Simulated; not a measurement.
The system is KEuPdO3.

```
Eu Pd K O
1.0
     6.52910   -1.95990    0.00000
     6.52910    1.95990    0.00000
    -1.84291    0.00000    7.09434
Eu Pd K O
2 2 2 6
Direct
  0.34958 0.34958 0.92262
  0.65042 0.65042 0.07738
  0.99300 0.99300 0.22078
  0.00700 0.00700 0.77922
  0.64347 0.64347 0.56387
  0.35653 0.35653 0.43613
  0.84770 0.84770 0.72600
  0.15230 0.15230 0.27400
  0.50620 0.50620 0.80540
  0.49380 0.49380 0.19460
  0.16950 0.16950 0.86900
  0.83050 0.83050 0.13100
```

```yaml
Program: an electronic-structure code
Task: single point
Functional: PBE
Potentials_or_basis: built-in PAW
Cutoff: "420 eV (not typed: the program's choice for these potentials)"
k_mesh: 7 × 7 × 4
Occupations: fermi-dirac, width 0.05 eV
Spin: collinear spin, ferromagnetic start
Starting_moments: "[7.0, 7.0, 0.0, 0.0, 0.0, 0.0, 0.0, 0.0, 0.0, 0.0, 0.0, 0.0] μB"
```

On this cell: pressure 4.0 GPa; largest force 0.266 eV/Å; net moment 12.01 μB per cell; site moments Eu +6.04; Pd -0.06; K +0.00; O -0.07, -0.06, -0.09 μB; band gap on the k mesh none (metal or under the smearing width).

The same run follows on a disturbed copy (atoms moved at random, drawn with an rms of 0.05 Å):

```
Eu Pd K O
1.0
     6.52910   -1.95990    0.00000
     6.52910    1.95990    0.00000
    -1.84291    0.00000    7.09434
Eu Pd K O
2 2 2 6
Direct
  0.34384 0.35446 0.91868
  0.65618 0.64546 0.07431
  0.98871 0.99163 0.21827
  0.00626 0.00869 0.78524
  0.64391 0.63429 0.56072
  0.36272 0.35172 0.43838
  0.85080 0.84460 0.73239
  0.15746 0.14417 0.27669
  0.50660 0.50350 0.80642
  0.50133 0.48020 0.18797
  0.16421 0.17934 0.86841
  0.83488 0.82598 0.13756
```

Q: What changes?

A: The energy (extrapolated to zero smearing) moves by +7.7 meV/atom; pressure 4.5 GPa; largest force 1.355 eV/Å; net moment 12.01 μB per cell; site moments Eu +6.01, +6.04; Pd -0.07, -0.04; K +0.00; O -0.06, -0.07, -0.09, -0.10 μB; band gap on the k mesh none (metal or under the smearing width).

Forces on the atoms (eV/Å):
```
Eu  -0.324 -0.163  0.330
Eu   0.167  0.084  0.353
Pd   0.371 -1.255  0.353
Pd   0.221 -0.277 -0.250
K    0.175  0.032 -0.010
K   -0.135  0.016 -0.080
O    0.039  0.123 -0.445
O   -0.061  0.121  0.034
O    0.130  0.271 -0.187
O    0.114  1.083  0.161
O   -0.593 -0.122 -0.265
O   -0.104  0.087  0.006
```

Stress tensor (GPa, compression positive):
```
 4.48  0.06  0.21
 0.06  5.01 -0.15
 0.21 -0.15  4.01
```

Caveats: spin-orbit coupling is left out, which moves the levels of the heavy elements; without U or exact exchange the f levels are misplaced, which can shift volumes.

Cost: of two timed runs behind this (PBE single point; inputs of 12 atoms), the shorter took 65 s of wall time and the longer 6.3 min, on 4 threads of Arm Neoverse V2. Launch command: `dft run input.yaml --threads 4 --pin off --max-ram 11264MiB --backend cpu --events-out ev --progress --plain --runs-dir out`. The hosts were shared, so the times are rough. The program was a development build.
